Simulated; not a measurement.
# Si2H5O2 radical: a spread of methods and bases

Aim: run Si2H5O2 radical under a spread of inputs, and see what each costs and gives.

Method: the settings change from run to run; program: unnamed code, Gaussian basis.

### 1 The relaxed structure

The geometry comes from an earlier relaxation with PBE0-D4 in a triple-zeta def2 set; it is a stationary point, not always the lowest conformer.

SMILES `O[SiH]O[SiH3]`, 9 atoms, charge 0, spin multiplicity 2.

Atoms are counted from 1 here; the program's logs count them from 0.

Bond lengths: O1–Si2 1.642 Å, O1–H5 0.959 Å, Si2–O3 1.636 Å, Si2–H6 1.492 Å, O3–Si4 1.637 Å, Si4–H7 1.485 Å, Si4–H8 1.486 Å, Si4–H9 1.483 Å. Angles: Si2–O1–H5 118.3°, O1–Si2–O3 110.4°, O1–Si2–H6 104.3°, O3–Si2–H6 109.5°, Si2–O3–Si4 149.1°, O3–Si4–H7 109.9°, O3–Si4–H8 110.2°, O3–Si4–H9 108.4°, H7–Si4–H8 109.2°, H7–Si4–H9 109.6°, H8–Si4–H9 109.5°.

### 2 LC-wPBE/aug-cc-pVDZ

This run has high accuracy, the search for lower states set to full.

in.yaml

```yaml
crystal:
  periodic: [false, false, false]
  atoms:
    - {symbol: O, position_ang: [-1.761044, 0.464298, 1.903635]}
    - {symbol: Si, position_ang: [-0.180827, 0.351820, 1.472143]}
    - {symbol: O, position_ang: [-0.044555, 0.114955, -0.140467]}
    - {symbol: Si, position_ang: [0.814172, -0.464126, -1.407909]}
    - {symbol: H, position_ang: [-2.337959, -0.276858, 1.711816]}
    - {symbol: H, position_ang: [0.394745, 1.681220, 1.830226]}
    - {symbol: H, position_ang: [1.762715, 0.571252, -1.890164]}
    - {symbol: H, position_ang: [1.574951, -1.674866, -1.002735]}
    - {symbol: H, position_ang: [-0.133698, -0.814094, -2.493745]}
basis:
  gaussian: {orbitals: aug-cc-pVDZ}
magnetization: {spin_polarized: true, initial_magnetization: 1}
hamiltonian: {xc: {name: LC-wPBE}}
accuracy: high
scf: {lower_state_search: full}
```

Command:

```console
dft run in.yaml --threads 2 --pin off --events-out ev --progress --plain --max-ram 22528MiB --backend cpu
```

What it wrote:

```text
Functional definition: LC-wPBE
  name "LC-wPBE"
  cite "Vydrov & Scuseria, J. Chem. Phys. 125, 234109 (2006) doi:10.1063/1.2409292"
  cite "Heyd & Scuseria, J. Chem. Phys. 120, 7274 (2004) doi:10.1063/1.1668634"
  cite "Ernzerhof & Perdew, J. Chem. Phys. 109, 3313 (1998) doi:10.1063/1.476928"
  cite "Perdew, Burke & Ernzerhof, Phys. Rev. Lett. 77, 3865 (1996) doi:10.1103/PhysRevLett.77.3865"
  parent pbe
  parameter omega = 0.4/bohr
  exchange = pbe_x_sr(omega) + exact_x_lr(omega)
  correlation = pbe_c
2934 factors; integrals over basis functions are off by at most 3.7e-9 eV
904 factors; integrals over basis functions are off by at most 2.2e-9 eV
mean field evaluation 1: about -19917.3979 eV, gradient 4.7e1 eV
mean field evaluation 2: about -19917.3969 eV, gradient 4.7e1 eV
mean field evaluation 4: about -19925.0690 eV, gradient 2.6e0 eV
mean field evaluation 8: about -19925.1425 eV, gradient 4.8e-1 eV
mean field evaluation 16: about -19925.1469 eV, gradient 5.1e-4 eV
mean field evaluation 32: about -19873.2401 eV, gradient 8.8e1 eV
mean field evaluation 64: about -19925.0625 eV, gradient 2.6e0 eV
mean field evaluation 96: about -19925.1457 eV, gradient 2.7e-1 eV
mean field -19925.14693956 eV, -732.2356442791 hartree, gradient 4.1e-8 eV, S^2 0.752514; 3 other end points of the search recorded, 0 dependent functions left out
reference -19925.14693956 eV, -732.2356442791 hartree; 25, 24 occupied and 120, 121 virtual orbitals, 2934 factors
Total energy: -19925.14693956 eV, -732.2356442791 hartree
```

Run time: 29 s. Hardware: 2 threads of AMD EPYC 7R13, shared host; peak memory 0.96 GiB.

⟨S²⟩ 0.753.

### 3 SPW92/x2c-TZVPPall

Options: density fitting with def2-universal-jkfit, high accuracy, the search for lower states set to full.

Changes to in.yaml since step 2:

```diff
@@ -13,6 +13,7 @@
 basis:
-  gaussian: {orbitals: aug-cc-pVDZ}
+  gaussian: {orbitals: x2c-TZVPPall, fitting: {mean_field: def2-universal-jkfit}}
 magnetization: {spin_polarized: true, initial_magnetization: 1}
-hamiltonian: {xc: {name: LC-wPBE}}
+hamiltonian: {xc: {name: SPW92}}
 accuracy: high
 scf: {lower_state_search: full}
+output: {forces: true}
```

Launched as before.

What it wrote, shortened:

```text
Functional definition: SPW92
  name "SPW92"
  cite "Dirac, Proc. Camb. Phil. Soc. 26, 376 (1930) doi:10.1017/S0305004100016108"
  cite "Slater, Phys. Rev. 81, 385 (1951) doi:10.1103/PhysRev.81.385"
  cite "Perdew & Wang, Phys. Rev. B 45, 13244 (1992) doi:10.1103/PhysRevB.45.13244"
[...]
500 factors; integrals over basis functions are off by at most 1.1e0 eV
[...]
mean field -19877.27541051 eV, -730.4763980351 hartree, gradient 7.0e-8 eV, S^2 0.750981; 3 other end points of the search recorded, 0 dependent functions left out
[...]
reference -19877.27541456 eV, -730.4763981839 hartree; 25, 24 occupied and 191, 192 virtual orbitals, 500 factors
Total energy: -19877.27541456 eV, -730.4763981839 hartree
Relativity: scalar
Atom 0 at    -1.761044     0.464298     1.903635 Å, force     0.426319     0.492722     0.078917 eV/Å
Atom 1 at    -0.180827     0.351820     1.472143 Å, force    -0.060738    -0.306163    -0.008877 eV/Å
Atom 2 at    -0.044555     0.114955    -0.140467 Å, force    -0.031810     0.053511     0.005194 eV/Å
Atom 3 at     0.814172    -0.464126    -1.407909 Å, force    -0.057376     0.043542     0.103935 eV/Å
Atom 4 at    -2.337959    -0.276858     1.711816 Å, force    -0.365688    -0.448832    -0.109892 eV/Å
Atom 5 at     0.394745     1.681220     1.830226 Å, force     0.024319     0.208842     0.025252 eV/Å
Atom 6 at     1.762715     0.571252    -1.890164 Å, force     0.095235     0.110167    -0.046556 eV/Å
Atom 7 at     1.574951    -1.674866    -1.002735 Å, force     0.073649    -0.122877     0.054378 eV/Å
Atom 8 at    -0.133698    -0.814094    -2.493745 Å, force    -0.103910    -0.030914    -0.102352 eV/Å
Dipole moment:    -0.057922    -0.236619    -0.103136 e Å
```

It took 9.5 s on 2 threads of AMD EPYC 7R13, shared host; peak memory 0.46 GiB.

Largest force 0.656 eV/Å, dipole 1.27 D, ⟨S²⟩ 0.751.

### 4 PBE0/x2c-TZVPPall

Set apart from the defaults: atoms shaken by 0.08 Å.

in.yaml

```yaml
crystal:
  periodic: [false, false, false]
  atoms:
    - {symbol: O, position_ang: [-1.754312, 0.585065, 1.974079]}
    - {symbol: Si, position_ang: [-0.245277, 0.502817, 1.363528]}
    - {symbol: O, position_ang: [0.050767, 0.046082, -0.137828]}
    - {symbol: Si, position_ang: [0.901431, -0.495198, -1.311100]}
    - {symbol: H, position_ang: [-2.361822, -0.341286, 1.651461]}
    - {symbol: H, position_ang: [0.419855, 1.640173, 1.908778]}
    - {symbol: H, position_ang: [1.705473, 0.698649, -1.939484]}
    - {symbol: H, position_ang: [1.679593, -1.853312, -1.168605]}
    - {symbol: H, position_ang: [-0.256141, -0.855564, -2.645845]}
basis:
  gaussian: {orbitals: x2c-TZVPPall}
magnetization: {spin_polarized: true, initial_magnetization: 1}
hamiltonian: {xc: {name: PBE0}}
```

Same command.

What it wrote:

```text
Functional definition: PBE0
  name "PBE0"
  cite "Adamo & Barone, J. Chem. Phys. 110, 6158 (1999) doi:10.1063/1.478522"
  cite "Perdew, Burke & Ernzerhof, Phys. Rev. Lett. 77, 3865 (1996) doi:10.1103/PhysRevLett.77.3865"
  parent pbe
  parameter a = 0.25
  parameter kappa = 0.804
  parameter beta = 0.06672455060314922
  exchange = (1 - a)*pbe_x(kappa = kappa, mu = beta*pi^2/3) + a*exact_x
  correlation = pbe_c(beta = beta)
1201 factors; their error is unknown
mean field evaluation 1: about -19949.9542 eV, gradient 5.0e1 eV
mean field evaluation 2: about -19933.1617 eV, gradient 8.3e1 eV
mean field evaluation 4: about -19957.8642 eV, gradient 4.3e0 eV
mean field evaluation 8: about -19957.9217 eV, gradient 4.7e-2 eV
mean field evaluation 16: about -19957.9545 eV, gradient 1.5e-4 eV
mean field -19957.95451683 eV, -733.4413005061 hartree, gradient 5.9e-5 eV, S^2 0.751783; 0 other end points of the search recorded, 0 dependent functions left out
reference -19957.95455098 eV, -733.4413017610 hartree; 25, 24 occupied and 191, 192 virtual orbitals, 1201 factors
Total energy: -19957.95455098 eV, -733.4413017610 hartree
Relativity: scalar
```

Run time: 4.9 s. Hardware: 2 threads of AMD EPYC 7R13, shared host; peak memory 0.69 GiB.

⟨S²⟩ 0.752.

### 5 rPW86-PBE/def2-TZVPP

Set apart from the defaults: multiplicity 4, restricted open-shell orbitals, density fitting with def2-universal-jkfit.

in.yaml

```yaml
crystal:
  periodic: [false, false, false]
  atoms:
    - {symbol: O, position_ang: [-1.761044, 0.464298, 1.903635]}
    - {symbol: Si, position_ang: [-0.180827, 0.351820, 1.472143]}
    - {symbol: O, position_ang: [-0.044555, 0.114955, -0.140467]}
    - {symbol: Si, position_ang: [0.814172, -0.464126, -1.407909]}
    - {symbol: H, position_ang: [-2.337959, -0.276858, 1.711816]}
    - {symbol: H, position_ang: [0.394745, 1.681220, 1.830226]}
    - {symbol: H, position_ang: [1.762715, 0.571252, -1.890164]}
    - {symbol: H, position_ang: [1.574951, -1.674866, -1.002735]}
    - {symbol: H, position_ang: [-0.133698, -0.814094, -2.493745]}
basis:
  gaussian: {orbitals: def2-TZVPP, fitting: {mean_field: def2-universal-jkfit}}
magnetization: {spin_polarized: false, initial_magnetization: 3}
hamiltonian: {xc: {name: rPW86-PBE}}
output: {forces: true}
```

The command is unchanged.

What it wrote, shortened:

```text
Functional definition: rPW86-PBE
  name "rPW86-PBE"
  cite "Murray, Lee & Langreth, J. Chem. Theory Comput. 5, 2754 (2009) doi:10.1021/ct900365q"
  cite "Perdew, Burke & Ernzerhof, Phys. Rev. Lett. 77, 3865 (1996) doi:10.1103/PhysRevLett.77.3865"
  parent pbe
[...]
500 factors; integrals over basis functions are off by at most 1.1e0 eV
[...]
mean field -19952.32538302 eV, -733.2344336542 hartree, gradient 2.0e-6 eV, S^2 3.750000; 10 other end points of the search recorded, 0 dependent functions left out
[...]
reference -19952.32551259 eV, -733.2344384158 hartree; 26, 23 occupied and 190, 193 virtual orbitals, 500 factors
Total energy: -19952.32551259 eV, -733.2344384158 hartree
Atom 0 at    -1.761044     0.464298     1.903635 Å, force    -0.805039     0.387525     0.307240 eV/Å
Atom 1 at    -0.180827     0.351820     1.472143 Å, force     0.744926    -0.271287     2.305864 eV/Å
Atom 2 at    -0.044555     0.114955    -0.140467 Å, force    -0.938180     1.117186    -0.588960 eV/Å
Atom 3 at     0.814172    -0.464126    -1.407909 Å, force     1.147841    -2.633683    -1.226678 eV/Å
Atom 4 at    -2.337959    -0.276858     1.711816 Å, force    -0.291735    -0.342138    -0.116535 eV/Å
Atom 5 at     0.394745     1.681220     1.830226 Å, force     0.100747     0.298621    -0.228111 eV/Å
Atom 6 at     1.762715     0.571252    -1.890164 Å, force     0.305412     0.795221    -0.238253 eV/Å
Atom 7 at     1.574951    -1.674866    -1.002735 Å, force     0.196544     0.182987     0.162874 eV/Å
Atom 8 at    -0.133698    -0.814094    -2.493745 Å, force    -0.460516     0.465568    -0.377439 eV/Å
Dipole moment:    -0.176065    -0.002583     0.108498 e Å
```

Wall time 46 s (2 threads of AMD EPYC 7R13, shared host); peak memory 0.55 GiB.

Largest force 3.124 eV/Å, dipole 0.99 D.

### 6 r2SCAN50/x2c-TZVPPall

This run has charge -1, multiplicity 1, D3(BJ) dispersion, the search for lower states set to full.

Changes to in.yaml since step 5:

```diff
@@ -13,5 +13,6 @@
 basis:
-  gaussian: {orbitals: def2-TZVPP, fitting: {mean_field: def2-universal-jkfit}}
-magnetization: {spin_polarized: false, initial_magnetization: 3}
-hamiltonian: {xc: {name: rPW86-PBE}}
+  gaussian: {orbitals: x2c-TZVPPall}
+total_charge: -1
+hamiltonian: {xc: {name: r2SCAN50}, dispersion: d3bj}
+scf: {lower_state_search: full}
 output: {forces: true}
```

The command is unchanged.

What it wrote, shortened:

```text
Warning: the engine holds no damping parameters fitted to this dispersion correction and functional, so the run takes those fitted to r2scan50 beside the three-body term, which d3bj leaves out (hamiltonian.dispersion, under Limitations)
Functional definition: r2SCAN50
  name "r2SCAN50"
  cite "Bursch, Neugebauer, Ehlert & Grimme, J. Chem. Phys. 156, 134105 (2022) doi:10.1063/5.0086040"
  cite "Furness, Kaplan, Ning, Perdew & Sun, J. Phys. Chem. Lett. 11, 8208 (2020) doi:10.1021/acs.jpclett.0c02405"
  cite "Furness, Kaplan, Ning, Perdew & Sun, J. Phys. Chem. Lett. 11, 9248 (2020) doi:10.1021/acs.jpclett.0c03077"
  parent r2scan
[...]
1291 factors; their error is unknown
[...]
mean field -19966.11939711 eV, -733.7413543220 hartree, gradient 5.2e-5 eV, S^2 0.000000; 0 other end points of the search recorded, 0 dependent functions left out
[...]
reference -19966.11940479 eV, -733.7413546042 hartree; 25, 25 occupied and 191, 191 virtual orbitals, 1291 factors
Total energy: -19966.18543517 eV, -733.7437811759 hartree
Relativity: scalar
Atom 0 at    -1.761044     0.464298     1.903635 Å, force    -2.441064     0.577964    -0.502401 eV/Å
Atom 1 at    -0.180827     0.351820     1.472143 Å, force     2.549269    -3.201154     2.847784 eV/Å
Atom 2 at    -0.044555     0.114955    -0.140467 Å, force     0.413126     0.152173    -3.696690 eV/Å
Atom 3 at     0.814172    -0.464126    -1.407909 Å, force    -1.199021     0.841559     2.181725 eV/Å
Atom 4 at    -2.337959    -0.276858     1.711816 Å, force     0.962585     0.599168     0.213030 eV/Å
Atom 5 at     0.394745     1.681220     1.830226 Å, force    -0.506117     1.172905    -0.535427 eV/Å
Atom 6 at     1.762715     0.571252    -1.890164 Å, force     0.017552    -0.189191    -0.193940 eV/Å
Atom 7 at     1.574951    -1.674866    -1.002735 Å, force     0.013201     0.070856    -0.213839 eV/Å
Atom 8 at    -0.133698    -0.814094    -2.493745 Å, force     0.190469    -0.024279    -0.100243 eV/Å
Dipole moment:    -0.199543    -0.194988    -1.092602 e Å
```

It took 7.5 s on 2 threads of AMD EPYC 7R13, shared host; peak memory 0.62 GiB.

Largest force 4.986 eV/Å.

[end of part 1 of 2]
